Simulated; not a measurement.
# RuH (quartet): PBE, BLYP, r2SCAN, B97M-V, PBE0, B3LYP over vertical spin and charge gaps, def2-QZVPP

Aim: run RuH (quartet) with these functionals over vertical spin and charge gaps, and hold them against the top wave-function level at the same points.

The runs use an electronic-structure code, Gaussian basis; def2-QZVPP, all electrons in the functionals.

The runs, in order: PBE, BLYP, r2SCAN, B97M-V, PBE0, B3LYP, at charge 0, quartet; charge 0, doublet; charge 0, sextet; charge 1, triplet; charge 1, quintet.

### Step 1. The geometry

The geometry is a PBE0/def2-TZVP stationary point (not a proven minimum). No spin-orbit coupling is included. Elements past krypton take def2 core potentials.

2 atoms, charge 0, spin multiplicity 4.

Atoms are counted from 1 here; the program's logs count them from 0.

Bond lengths: Ru1–H2 1.589 Å.

No dispersion term is added; B97M-V holds VV10 nonlocal correlation. B3LYP takes the VWN-RPA correlation.

The geometry shown and the zero of energy belong to the point charge 0, quartet. The yardstick, UCCSD(T), and other wave-function levels (R restricted, U unrestricted, valence and pair active spaces) come from earlier runs.

### Step 2. PBE, charge 0, quartet

Contents of in.yaml:

```yaml
crystal:
  periodic: [false, false, false]
  atoms:
    - {symbol: Ru, position_ang: [0.000000, 0.000000, 0.000000]}
    - {symbol: H, position_ang: [0.000000, 0.000000, 1.589200]}
basis:
  gaussian: {orbitals: "def2-QZVPP.json"}
magnetization: {spin_polarized: true, initial_magnetization: 3}
hamiltonian: {xc: {name: PBE}}
output: {orbitals: {seedname: orbitals}}
```

Launch:

```
> dft run in.yaml --threads 2 --pin off --events-out ev --progress --plain --max-ram 16896MiB --backend cuda --devices 0, --max-vram 18GiB
```

Standard output, shortened:

```text
Functional definition: PBE
  name "PBE"
  cite "Perdew, Burke & Ernzerhof, Phys. Rev. Lett. 77, 3865 (1996) doi:10.1103/PhysRevLett.77.3865"
  parent pbe
[...]
457 factors; their error is unknown
[...]
mean field -2596.77756601 eV, -95.4298153919 hartree, gradient 4.1e-6 eV, S^2 3.758716; 19 other end points of the search recorded, 0 dependent functions left out
reference -2596.77761256 eV, -95.4298171024 hartree; 10, 7 occupied and 108, 111 virtual orbitals, 457 factors
Total energy: -2596.77761256 eV, -95.4298171024 hartree
```

Run time: 9.5 s. Hardware: 1 × H100 (card shared with other runs) with 2 threads of AMD EPYC 7R13, shared host; peak host memory 0.81 GiB.

From the report: ⟨S²⟩ of the determinant 3.759 (pure quartet: 3.75).

### Step 3. PBE, charge 0, doublet

in.yaml, as its differences from that of step 2:

```diff
@@ -7,3 +7,3 @@
   gaussian: {orbitals: "def2-QZVPP.json"}
-magnetization: {spin_polarized: true, initial_magnetization: 3}
+magnetization: {spin_polarized: true, initial_magnetization: 1}
 hamiltonian: {xc: {name: PBE}}
```

Launched as before.

Standard output, shortened:

```text
Functional definition: PBE
  name "PBE"
  cite "Perdew, Burke & Ernzerhof, Phys. Rev. Lett. 77, 3865 (1996) doi:10.1103/PhysRevLett.77.3865"
  parent pbe
[...]
457 factors; their error is unknown
[...]
mean field -2596.21978716 eV, -95.4093173971 hartree, gradient 1.2e-5 eV, S^2 1.689701; 5 other end points of the search recorded, 0 dependent functions left out
reference -2596.21982718 eV, -95.4093188678 hartree; 9, 8 occupied and 109, 110 virtual orbitals, 457 factors
Total energy: -2596.21982718 eV, -95.4093188678 hartree
```

It took 26 s on 1 × H100 (card shared with other runs) with 2 threads of AMD EPYC 7R13, shared host; peak host memory 0.82 GiB.

From the report: ⟨S²⟩ of the determinant 1.690 (pure doublet: 0.75). The determinant of PBE (⟨S²⟩ 1.69) is far from a pure spin state, so its energy mixes those of several spin states; that is harmless only where they are near-degenerate.

From charge 0, quartet: +53.8 kJ/mol.

### Step 4. PBE, charge 0, sextet

in.yaml, as its differences from that of step 3:

```diff
@@ -7,3 +7,3 @@
   gaussian: {orbitals: "def2-QZVPP.json"}
-magnetization: {spin_polarized: true, initial_magnetization: 1}
+magnetization: {spin_polarized: true, initial_magnetization: 5}
 hamiltonian: {xc: {name: PBE}}
```

The command is unchanged.

Standard output, shortened:

```text
Functional definition: PBE
  name "PBE"
  cite "Perdew, Burke & Ernzerhof, Phys. Rev. Lett. 77, 3865 (1996) doi:10.1103/PhysRevLett.77.3865"
  parent pbe
[...]
457 factors; their error is unknown
[...]
mean field -2594.86054174 eV, -95.3593660491 hartree, gradient 2.1e-6 eV, S^2 8.751487; 11 other end points of the search recorded, 0 dependent functions left out
reference -2594.86059949 eV, -95.3593681716 hartree; 11, 6 occupied and 107, 112 virtual orbitals, 457 factors
Total energy: -2594.86059949 eV, -95.3593681716 hartree
```

Wall time 9 s (1 × H100 (card shared with other runs) with 2 threads of AMD EPYC 7R13, shared host); peak host memory 0.81 GiB.

From the report: ⟨S²⟩ of the determinant 8.751 (pure sextet: 8.75).

From charge 0, quartet: +185.0 kJ/mol.

### Step 5. PBE, charge 1, triplet

in.yaml, as its differences from that of step 4:

```diff
@@ -7,3 +7,4 @@
   gaussian: {orbitals: "def2-QZVPP.json"}
-magnetization: {spin_polarized: true, initial_magnetization: 5}
+total_charge: 1
+magnetization: {spin_polarized: true, initial_magnetization: 2}
 hamiltonian: {xc: {name: PBE}}
```

The command is unchanged.

Standard output, shortened:

```text
Functional definition: PBE
  name "PBE"
  cite "Perdew, Burke & Ernzerhof, Phys. Rev. Lett. 77, 3865 (1996) doi:10.1103/PhysRevLett.77.3865"
  parent pbe
[...]
457 factors; their error is unknown
[...]
mean field -2588.20654185 eV, -95.1148360637 hartree, gradient 6.6e-6 eV, S^2 2.020800; 7 other end points of the search recorded, 0 dependent functions left out
reference -2588.20657278 eV, -95.1148372001 hartree; 9, 7 occupied and 109, 111 virtual orbitals, 457 factors
Total energy: -2588.20657278 eV, -95.1148372001 hartree
```

Run time: 28 s. Hardware: 1 × H100 (card shared with other runs) with 2 threads of AMD EPYC 7R13, shared host; peak host memory 0.82 GiB.

From the report: ⟨S²⟩ of the determinant 2.021 (pure triplet: 2.00).

From charge 0, quartet: +827.0 kJ/mol.

### Step 6. PBE, charge 1, quintet

in.yaml, as its differences from that of step 5:

```diff
@@ -8,3 +8,3 @@
 total_charge: 1
-magnetization: {spin_polarized: true, initial_magnetization: 2}
+magnetization: {spin_polarized: true, initial_magnetization: 4}
 hamiltonian: {xc: {name: PBE}}
```

Launched as before.

Standard output, shortened:

```text
Functional definition: PBE
  name "PBE"
  cite "Perdew, Burke & Ernzerhof, Phys. Rev. Lett. 77, 3865 (1996) doi:10.1103/PhysRevLett.77.3865"
  parent pbe
[...]
457 factors; their error is unknown
[...]
mean field -2588.30811351 eV, -95.1185687534 hartree, gradient 2.1e-6 eV, S^2 6.004625; 9 other end points of the search recorded, 0 dependent functions left out
reference -2588.30815817 eV, -95.1185703944 hartree; 10, 6 occupied and 108, 112 virtual orbitals, 457 factors
Total energy: -2588.30815817 eV, -95.1185703944 hartree
```

Run time: 2.8 s. Hardware: 1 × H100 (card shared with other runs) with 2 threads of AMD EPYC 7R13, shared host; peak host memory 0.8 GiB.

From the report: ⟨S²⟩ of the determinant 6.005 (pure quintet: 6.00).

From charge 0, quartet: +817.2 kJ/mol.

### Step 7. BLYP, charge 0, quartet

Contents of in.yaml:

```yaml
crystal:
  periodic: [false, false, false]
  atoms:
    - {symbol: Ru, position_ang: [0.000000, 0.000000, 0.000000]}
    - {symbol: H, position_ang: [0.000000, 0.000000, 1.589200]}
basis:
  gaussian: {orbitals: "def2-QZVPP.json"}
magnetization: {spin_polarized: true, initial_magnetization: 3}
hamiltonian: {xc: {name: BLYP}}
```

The command is unchanged.

Standard output, shortened:

```text
Functional definition: BLYP
  name "BLYP"
  cite "Becke, Phys. Rev. A 38, 3098 (1988) doi:10.1103/PhysRevA.38.3098"
  cite "Lee, Yang & Parr, Phys. Rev. B 37, 785 (1988) doi:10.1103/PhysRevB.37.785"
[...]
457 factors; their error is unknown
[...]
mean field -2595.61779190 eV, -95.3871944795 hartree, gradient 4.0e-6 eV, S^2 3.758364; 21 other end points of the search recorded, 0 dependent functions left out
reference -2595.61804298 eV, -95.3872037065 hartree; 10, 7 occupied and 108, 111 virtual orbitals, 457 factors
Total energy: -2595.61804298 eV, -95.3872037065 hartree
```

Run time: 4.3 s. Hardware: 1 × H100 (card shared with other runs) with 2 threads of AMD EPYC 7R13, shared host; peak host memory 0.81 GiB.

From the report: ⟨S²⟩ of the determinant 3.758 (pure quartet: 3.75).

### Step 8. BLYP, charge 0, doublet

in.yaml, as its differences from that of step 7:

```diff
@@ -7,3 +7,3 @@
   gaussian: {orbitals: "def2-QZVPP.json"}
-magnetization: {spin_polarized: true, initial_magnetization: 3}
+magnetization: {spin_polarized: true, initial_magnetization: 1}
 hamiltonian: {xc: {name: BLYP}}
```

The command is unchanged.

Standard output, shortened:

```text
Functional definition: BLYP
  name "BLYP"
  cite "Becke, Phys. Rev. A 38, 3098 (1988) doi:10.1103/PhysRevA.38.3098"
  cite "Lee, Yang & Parr, Phys. Rev. B 37, 785 (1988) doi:10.1103/PhysRevB.37.785"
[...]
457 factors; their error is unknown
[...]
mean field -2595.12005979 eV, -95.3689031618 hartree, gradient 1.0e-5 eV, S^2 1.692075; 11 other end points of the search recorded, 0 dependent functions left out
reference -2595.12030749 eV, -95.3689122644 hartree; 9, 8 occupied and 109, 110 virtual orbitals, 457 factors
Total energy: -2595.12030749 eV, -95.3689122644 hartree
```

It took 17 s on 1 × H100 (card shared with other runs) with 2 threads of AMD EPYC 7R13, shared host; peak host memory 0.82 GiB.

From the report: ⟨S²⟩ of the determinant 1.692 (pure doublet: 0.75). The determinant of BLYP (⟨S²⟩ 1.69) is far from a pure spin state, so its energy mixes those of several spin states; that is harmless only where they are near-degenerate.

From charge 0, quartet: +48.0 kJ/mol.

### Step 9. BLYP, charge 0, sextet

in.yaml, as its differences from that of step 8:

```diff
@@ -7,3 +7,3 @@
   gaussian: {orbitals: "def2-QZVPP.json"}
-magnetization: {spin_polarized: true, initial_magnetization: 1}
+magnetization: {spin_polarized: true, initial_magnetization: 5}
 hamiltonian: {xc: {name: BLYP}}
```

Launched as before.

Standard output, shortened:

```text
Functional definition: BLYP
  name "BLYP"
  cite "Becke, Phys. Rev. A 38, 3098 (1988) doi:10.1103/PhysRevA.38.3098"
  cite "Lee, Yang & Parr, Phys. Rev. B 37, 785 (1988) doi:10.1103/PhysRevB.37.785"
[...]
457 factors; their error is unknown
[...]
mean field -2593.57908408 eV, -95.3122733488 hartree, gradient 4.1e-6 eV, S^2 8.751498; 12 other end points of the search recorded, 0 dependent functions left out
reference -2593.57935023 eV, -95.3122831296 hartree; 11, 6 occupied and 107, 112 virtual orbitals, 457 factors
Total energy: -2593.57935023 eV, -95.3122831296 hartree
```

It took 13 s on 1 × H100 (card shared with other runs) with 2 threads of AMD EPYC 7R13, shared host; peak host memory 0.81 GiB.

From the report: ⟨S²⟩ of the determinant 8.751 (pure sextet: 8.75).

From charge 0, quartet: +196.7 kJ/mol.

### Step 10. BLYP, charge 1, triplet

in.yaml, as its differences from that of step 9:

```diff
@@ -7,3 +7,4 @@
   gaussian: {orbitals: "def2-QZVPP.json"}
-magnetization: {spin_polarized: true, initial_magnetization: 5}
+total_charge: 1
+magnetization: {spin_polarized: true, initial_magnetization: 2}
 hamiltonian: {xc: {name: BLYP}}
```

Launched as before.

Standard output, shortened:

```text
Functional definition: BLYP
  name "BLYP"
  cite "Becke, Phys. Rev. A 38, 3098 (1988) doi:10.1103/PhysRevA.38.3098"
  cite "Lee, Yang & Parr, Phys. Rev. B 37, 785 (1988) doi:10.1103/PhysRevB.37.785"
[...]
457 factors; their error is unknown
[...]
mean field -2587.15344812 eV, -95.0761355828 hartree, gradient 2.2e-6 eV, S^2 2.018739; 9 other end points of the search recorded, 0 dependent functions left out
reference -2587.15368182 eV, -95.0761441710 hartree; 9, 7 occupied and 109, 111 virtual orbitals, 457 factors
Total energy: -2587.15368182 eV, -95.0761441710 hartree
```

Run time: 33 s. Hardware: 1 × H100 (card shared with other runs) with 2 threads of AMD EPYC 7R13, shared host; peak host memory 0.82 GiB.

From the report: ⟨S²⟩ of the determinant 2.019 (pure triplet: 2.00).

From charge 0, quartet: +816.7 kJ/mol.

### Step 11. BLYP, charge 1, quintet

in.yaml, as its differences from that of step 10:

```diff
@@ -8,3 +8,3 @@
 total_charge: 1
-magnetization: {spin_polarized: true, initial_magnetization: 2}
+magnetization: {spin_polarized: true, initial_magnetization: 4}
 hamiltonian: {xc: {name: BLYP}}
```

Same command.

Standard output, shortened:

```text
Functional definition: BLYP
  name "BLYP"
  cite "Becke, Phys. Rev. A 38, 3098 (1988) doi:10.1103/PhysRevA.38.3098"
  cite "Lee, Yang & Parr, Phys. Rev. B 37, 785 (1988) doi:10.1103/PhysRevB.37.785"
[...]
457 factors; their error is unknown
[...]
mean field -2587.11379335 eV, -95.0746782970 hartree, gradient 6.5e-6 eV, S^2 6.003592; 17 other end points of the search recorded, 0 dependent functions left out
reference -2587.11404848 eV, -95.0746876728 hartree; 10, 6 occupied and 108, 112 virtual orbitals, 457 factors
Total energy: -2587.11404848 eV, -95.0746876728 hartree
```

It took 20 s on 1 × H100 (card shared with other runs) with 2 threads of AMD EPYC 7R13, shared host; peak host memory 0.81 GiB.

From the report: ⟨S²⟩ of the determinant 6.004 (pure quintet: 6.00).

From charge 0, quartet: +820.5 kJ/mol.

### Step 12. r2SCAN, charge 0, quartet

Contents of in.yaml:

```yaml
crystal:
  periodic: [false, false, false]
  atoms:
    - {symbol: Ru, position_ang: [0.000000, 0.000000, 0.000000]}
    - {symbol: H, position_ang: [0.000000, 0.000000, 1.589200]}
basis:
  gaussian: {orbitals: "def2-QZVPP.json"}
magnetization: {spin_polarized: true, initial_magnetization: 3}
hamiltonian: {xc: {name: r2SCAN}}
```

The command is unchanged.

Standard output, shortened:

```text
Functional definition: r2SCAN
  name "r2SCAN"
  cite "Furness, Kaplan, Ning, Perdew & Sun, J. Phys. Chem. Lett. 11, 8208 (2020) doi:10.1021/acs.jpclett.0c02405"
  cite "Furness, Kaplan, Ning, Perdew & Sun, J. Phys. Chem. Lett. 11, 9248 (2020) doi:10.1021/acs.jpclett.0c03077"
  parent r2scan
[...]
457 factors; their error is unknown
[...]
mean field -2597.28739458 eV, -95.4485512464 hartree, gradient 2.8e-6 eV, S^2 3.765559; 20 other end points of the search recorded, 0 dependent functions left out
reference -2597.28741557 eV, -95.4485520174 hartree; 10, 7 occupied and 108, 111 virtual orbitals, 457 factors
Total energy: -2597.28741557 eV, -95.4485520174 hartree
```

Wall time 18 s (1 × H100 (card shared with other runs) with 2 threads of AMD EPYC 7R13, shared host); peak host memory 0.84 GiB.

From the report: ⟨S²⟩ of the determinant 3.766 (pure quartet: 3.75).

### Step 13. r2SCAN, charge 0, doublet

in.yaml, as its differences from that of step 12:

```diff
@@ -7,3 +7,3 @@
   gaussian: {orbitals: "def2-QZVPP.json"}
-magnetization: {spin_polarized: true, initial_magnetization: 3}
+magnetization: {spin_polarized: true, initial_magnetization: 1}
 hamiltonian: {xc: {name: r2SCAN}}
```

Launched as before.

Standard output, shortened:

```text
Functional definition: r2SCAN
  name "r2SCAN"
  cite "Furness, Kaplan, Ning, Perdew & Sun, J. Phys. Chem. Lett. 11, 8208 (2020) doi:10.1021/acs.jpclett.0c02405"
  cite "Furness, Kaplan, Ning, Perdew & Sun, J. Phys. Chem. Lett. 11, 9248 (2020) doi:10.1021/acs.jpclett.0c03077"
  parent r2scan
[...]
457 factors; their error is unknown
[...]
mean field -2596.61773743 eV, -95.4239417999 hartree, gradient 1.3e-5 eV, S^2 1.714837; 16 other end points of the search recorded, 0 dependent functions left out
reference -2596.61775746 eV, -95.4239425360 hartree; 9, 8 occupied and 109, 110 virtual orbitals, 457 factors
Total energy: -2596.61775746 eV, -95.4239425360 hartree
```

Wall time 6.5 s (1 × H100 (card shared with other runs) with 2 threads of AMD EPYC 7R13, shared host); peak host memory 0.84 GiB.

From the report: ⟨S²⟩ of the determinant 1.715 (pure doublet: 0.75). The determinant of r2SCAN (⟨S²⟩ 1.71) is far from a pure spin state, so its energy mixes those of several spin states; that is harmless only where they are near-degenerate.

From charge 0, quartet: +64.6 kJ/mol.

### Step 14. r2SCAN, charge 0, sextet

in.yaml, as its differences from that of step 13:

```diff
@@ -7,3 +7,3 @@
   gaussian: {orbitals: "def2-QZVPP.json"}
-magnetization: {spin_polarized: true, initial_magnetization: 1}
+magnetization: {spin_polarized: true, initial_magnetization: 5}
 hamiltonian: {xc: {name: r2SCAN}}
```

Same command.

Standard output, shortened:

```text
Functional definition: r2SCAN
  name "r2SCAN"
  cite "Furness, Kaplan, Ning, Perdew & Sun, J. Phys. Chem. Lett. 11, 8208 (2020) doi:10.1021/acs.jpclett.0c02405"
  cite "Furness, Kaplan, Ning, Perdew & Sun, J. Phys. Chem. Lett. 11, 9248 (2020) doi:10.1021/acs.jpclett.0c03077"
  parent r2scan
[...]
457 factors; their error is unknown
[...]
mean field -2595.70280806 eV, -95.3903187657 hartree, gradient 1.8e-6 eV, S^2 8.752929; 9 other end points of the search recorded, 0 dependent functions left out
reference -2595.70283516 eV, -95.3903197614 hartree; 11, 6 occupied and 107, 112 virtual orbitals, 457 factors
Total energy: -2595.70283516 eV, -95.3903197614 hartree
```

Run time: 9.5 s. Hardware: 1 × H100 (card shared with other runs) with 2 threads of AMD EPYC 7R13, shared host; peak host memory 0.83 GiB.

From the report: ⟨S²⟩ of the determinant 8.753 (pure sextet: 8.75).

From charge 0, quartet: +152.9 kJ/mol.

### Step 15. r2SCAN, charge 1, triplet

in.yaml, as its differences from that of step 14:

```diff
@@ -7,3 +7,4 @@
   gaussian: {orbitals: "def2-QZVPP.json"}
-magnetization: {spin_polarized: true, initial_magnetization: 5}
+total_charge: 1
+magnetization: {spin_polarized: true, initial_magnetization: 2}
 hamiltonian: {xc: {name: r2SCAN}}
```

Launched as before.

Standard output, shortened:

```text
Functional definition: r2SCAN
  name "r2SCAN"
  cite "Furness, Kaplan, Ning, Perdew & Sun, J. Phys. Chem. Lett. 11, 8208 (2020) doi:10.1021/acs.jpclett.0c02405"
  cite "Furness, Kaplan, Ning, Perdew & Sun, J. Phys. Chem. Lett. 11, 9248 (2020) doi:10.1021/acs.jpclett.0c03077"
  parent r2scan
[...]
457 factors; their error is unknown
[...]
mean field -2588.70463953 eV, -95.1331408157 hartree, gradient 2.1e-6 eV, S^2 2.378017; 28 other end points of the search recorded, 0 dependent functions left out
reference -2588.70465276 eV, -95.1331413019 hartree; 9, 7 occupied and 109, 111 virtual orbitals, 457 factors
Total energy: -2588.70465276 eV, -95.1331413019 hartree
```

It took 28 s on 1 × H100 (card shared with other runs) with 2 threads of AMD EPYC 7R13, shared host; peak host memory 0.84 GiB.

From the report: ⟨S²⟩ of the determinant 2.378 (pure triplet: 2.00).

From charge 0, quartet: +828.1 kJ/mol.

### Step 16. r2SCAN, charge 1, quintet

in.yaml, as its differences from that of step 15:

```diff
@@ -8,3 +8,3 @@
 total_charge: 1
-magnetization: {spin_polarized: true, initial_magnetization: 2}
+magnetization: {spin_polarized: true, initial_magnetization: 4}
 hamiltonian: {xc: {name: r2SCAN}}
```

Launched as before.

Standard output, shortened:

```text
Functional definition: r2SCAN
  name "r2SCAN"
  cite "Furness, Kaplan, Ning, Perdew & Sun, J. Phys. Chem. Lett. 11, 8208 (2020) doi:10.1021/acs.jpclett.0c02405"
  cite "Furness, Kaplan, Ning, Perdew & Sun, J. Phys. Chem. Lett. 11, 9248 (2020) doi:10.1021/acs.jpclett.0c03077"
  parent r2scan
[...]
457 factors; their error is unknown
[...]
mean field -2589.07415863 eV, -95.1467203922 hartree, gradient 7.8e-6 eV, S^2 6.007439; 11 other end points of the search recorded, 0 dependent functions left out
reference -2589.07417513 eV, -95.1467209985 hartree; 10, 6 occupied and 108, 112 virtual orbitals, 457 factors
Total energy: -2589.07417513 eV, -95.1467209985 hartree
```

Wall time 3.7 s (1 × H100 (card shared with other runs) with 2 threads of AMD EPYC 7R13, shared host); peak host memory 0.83 GiB.

From the report: ⟨S²⟩ of the determinant 6.007 (pure quintet: 6.00).

From charge 0, quartet: +792.5 kJ/mol.

### Step 17. B97M-V, charge 0, quartet

Contents of in.yaml:

```yaml
crystal:
  periodic: [false, false, false]
  atoms:
    - {symbol: Ru, position_ang: [0.000000, 0.000000, 0.000000]}
    - {symbol: H, position_ang: [0.000000, 0.000000, 1.589200]}
basis:
  gaussian: {orbitals: "def2-QZVPP.json"}
magnetization: {spin_polarized: true, initial_magnetization: 3}
hamiltonian: {xc: {name: B97M-V}}
```

Same command.

Standard output, shortened:

```text
Functional definition: B97M-V
  name "B97M-V"
  cite "Mardirossian & Head-Gordon, J. Chem. Phys. 142, 074111 (2015) doi:10.1063/1.4907719"
  cite "Becke, J. Chem. Phys. 107, 8554 (1997) doi:10.1063/1.475007"
  cite "Vydrov & Van Voorhis, J. Chem. Phys. 133, 244103 (2010) doi:10.1063/1.3521275"
  # Of w^i u^j: cxij and so on, Table III.
[...]
  gx(w, u) = cx00 + cx01*u + cx02*u^2 + (cx10 + cx11*u)*w
[...]
  gos(w, u) = cos00 + cos01*u + cos03*u^3 + cos10*w + cos32*w^3*u^2
[...]
      + integral(e_c_pw_mod_opposite_spin*gos(b97_w_opposite, b97_u_opposite)) + vv10(b, c)
457 factors; their error is unknown
[...]
mean field -2596.24190130 eV, -95.4101300770 hartree, gradient 2.7e-6 eV, S^2 3.767234; 17 other end points of the search recorded, 0 dependent functions left out
reference -2596.24196734 eV, -95.4101325036 hartree; 10, 7 occupied and 108, 111 virtual orbitals, 457 factors
Total energy: -2596.24196734 eV, -95.4101325036 hartree
```

Run time: 76 s. Hardware: 1 × H100 (card shared with other runs) with 2 threads of AMD EPYC 7R13, shared host; peak host memory 0.89 GiB.

From the report: ⟨S²⟩ of the determinant 3.767 (pure quartet: 3.75).

(Continued in part 2 of 2.)
